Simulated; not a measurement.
# C3F8: one species, many methods

How much do the methods differ for C3F8? The plan is to run it at one geometry with functionals of several rungs and with coupled cluster, and see how far each lands from CCSD(T) at the basis-set limit for the atomisation energy.

Program: an electronic-structure code, Gaussian basis. Level of theory: functionals in def2-TZVPP, the program's frozen cores in correlated methods. These are calculated values, not measurements.

Levels to be run: LDA (SPW92), PBE-D4, revPBE-D4, BLYP-D4, r2SCAN-D4, B97M-V, PBE0-D4, B3LYP-D4, r2SCANh-D4, r2SCAN0-D4, HSE06-D4, BHLYP-D4, CAM-B3LYP-D4, LC-ωPBE, ωB97X-V, ωB97M-V, B2PLYP, PBE-QIDH; CCSD(T)/def2-SVP; CCSD(T)/def2-TZVPP; MP2/def2-QZVPP; extrapolation to the limit; RPA on PBE.

### 1 Structure used throughout

All runs share one geometry, relaxed beforehand with PBE0-D4 in a triple-zeta def2 set.

SMILES `FC(F)(F)C(F)(F)C(F)(F)F`, 11 atoms, charge 0, spin multiplicity 1.

Atoms are counted from 1 here; the program's logs count them from 0.

Bond lengths: F1–C2 1.325 Å, C2–F3 1.325 Å, C2–F4 1.326 Å, C2–C5 1.551 Å, C5–F6 1.338 Å, C5–F7 1.338 Å, C5–C8 1.551 Å, C8–F9 1.326 Å, C8–F10 1.325 Å, C8–F11 1.325 Å. Angles: F1–C2–F3 109.1°, F1–C2–F4 108.8°, F1–C2–C5 110.7°, F3–C2–F4 108.8°, F3–C2–C5 110.7°, F4–C2–C5 108.7°, C2–C5–F6 108.0°, C2–C5–F7 108.0°, C2–C5–C8 115.6°, F6–C5–F7 109.3°, F6–C5–C8 108.0°, F7–C5–C8 108.0°, C5–C8–F9 108.7°, C5–C8–F10 110.7°, C5–C8–F11 110.7°, F9–C8–F10 108.8°, F9–C8–F11 108.8°, F10–C8–F11 109.1°.

### 2 LDA

This LDA is Slater exchange with PW92 correlation.

in.yaml reads:

```yaml
crystal:
  periodic: [false, false, false]
  atoms:
    - {symbol: F, position_ang: [0.701469, -1.129037, -1.529187]}
    - {symbol: C, position_ang: [-0.365004, -0.407565, -1.215070]}
    - {symbol: F, position_ang: [-1.352911, -1.221848, -0.872255]}
    - {symbol: F, position_ang: [-0.736382, 0.292736, -2.277483]}
    - {symbol: C, position_ang: [-0.040278, 0.576642, -0.060670]}
    - {symbol: F, position_ang: [-1.139224, 1.297213, 0.188681]}
    - {symbol: F, position_ang: [0.936843, 1.390667, -0.475029]}
    - {symbol: C, position_ang: [0.414653, -0.078465, 1.269977]}
    - {symbol: F, position_ang: [0.653876, 0.879624, 2.154228]}
    - {symbol: F, position_ang: [1.523406, -0.782009, 1.090424]}
    - {symbol: F, position_ang: [-0.531047, -0.875058, 1.747083]}
basis:
  gaussian: {orbitals: def2-TZVPP}
hamiltonian: {xc: lda}
output: {orbitals: {seedname: orbitals}}
```

The run is started by

```console
dft run in.yaml --threads 2 --pin off --events-out ev --progress --plain --max-ram 22528MiB --backend cuda --devices 0, --max-vram 18GiB
```

After this run come: PBE-D4 (GGA); revPBE-D4 (GGA); BLYP-D4 (GGA); r2SCAN-D4 (meta-GGA); B97M-V (meta-GGA); B3LYP-D4 (hybrid); r2SCANh-D4 (hybrid); r2SCAN0-D4 (hybrid); HSE06-D4 (hybrid); BHLYP-D4 (hybrid); CAM-B3LYP-D4 (range-separated); LC-ωPBE (range-separated); ωB97X-V (range-separated); ωB97M-V (range-separated); B2PLYP (double hybrid); PBE-QIDH (double hybrid); CCSD(T) in def2-SVP; CCSD(T) in def2-TZVPP; MP2 in def2-QZVPP; RPA on PBE orbitals.

Before running them: what should the planned runs give, taken together? Wanted: atomisation energy, CCSD(T)/CBS; farthest beyond LDA; mean size of error, GGA; mean size of error, meta-GGA; mean size of error, hybrid; mean size of error, range-separated; mean size of error, double hybrid; gap, smallest and largest; T1 diagnostic.

As calculated:

| quantity | value |
| --- | --- |
| atomisation energy, CCSD(T)/CBS | 1101.7 kcal/mol |
| functionals within 5.5 kcal/mol (0.5 %) | B97M-V, r2SCANh-D4, PBE-QIDH |
| farthest beyond LDA | BHLYP-D4 (-82.1 kcal/mol) |
| mean size of error, GGA | 30.4 kcal/mol |
| mean size of error, meta-GGA | 9.8 kcal/mol |
| mean size of error, hybrid | 25.6 kcal/mol |
| mean size of error, range-separated | 12.6 kcal/mol |
| mean size of error, double hybrid | 9.5 kcal/mol |
| gap, smallest and largest | 8.74 eV (LDA (SPW92)), 17.27 eV (LC-ωPBE) |
| T1 diagnostic | 0.0122 |
| triples share of the correlation energy | 3.2 % |

What this shows: LDA overbinds by 283.5 kcal/mol (26 %). PBE-D4 is off by +69.0 kcal/mol. Double hybrids carry the basis error of their MP2 part in triple zeta, and no dispersion term here, so their miss is partly the set-up's. Taken by rung, double hybrid functionals do best (9.5 kcal/mol on average) and GGA ones worst beyond LDA (30.4 kcal/mol). hybrid functionals lie within the reference's doubt of that worst mean (25.6 kcal/mol), so those two tie. The gap between the best rungs is small, so their order is not settled. RPA and LDA stand outside this count. The reference freezes the cores and leaves out relativity and excitations past (T), so misses under about 5.5 kcal/mol can't be ranked. Hartree-Fock recovers 66 % of the binding; the rest is correlation. CCSD(T) in def2-SVP is off by -49.6 kcal/mol, so the small basis spoils what the method gains. The gap grows from 8.7 to 17.3 eV across the functionals, mostly with the share of exact exchange. Against the measured enthalpy of formation, CCSD(T)/CBS is off by +7.0 kcal/mol and PBE-D4 by -62.0 kcal/mol. Left out at every level are anharmonicity, which would lower the calculated values a little, and the spin-orbit lowering of the F, C atoms, which would raise them a little; core-valence correlation, missing in the reference, would lower it.

**Sources of the measured values.**

CRC Handbook of Chemistry and Physics reports, for the gas of C3F8 at 298.15 K: enthalpy of formation -1783.2 kJ/mol.

Run times: 23 of the runs behind this (inputs of 11 atoms) took 2 to 96 s of wall time each (median 2.9 s), on one NVIDIA H100 GPU, with 2 threads of AMD EPYC 7R13. Among them: revPBE-D4/def2-TZVPP single point, 2 s; BLYP-D4/def2-TZVPP single point, 2.3 s; B3LYP-D4/def2-TZVPP single point, 2.7 s; MP2/def2-QZVPP single point, 5 s; CCSD(T)/def2-SVP single point, 7.5 s; PBE0-D4/def2-TZVP vibrational analysis, 96 s. Each time covers all that its run computed. The hosts and some GPUs were shared, and the program was a development build.
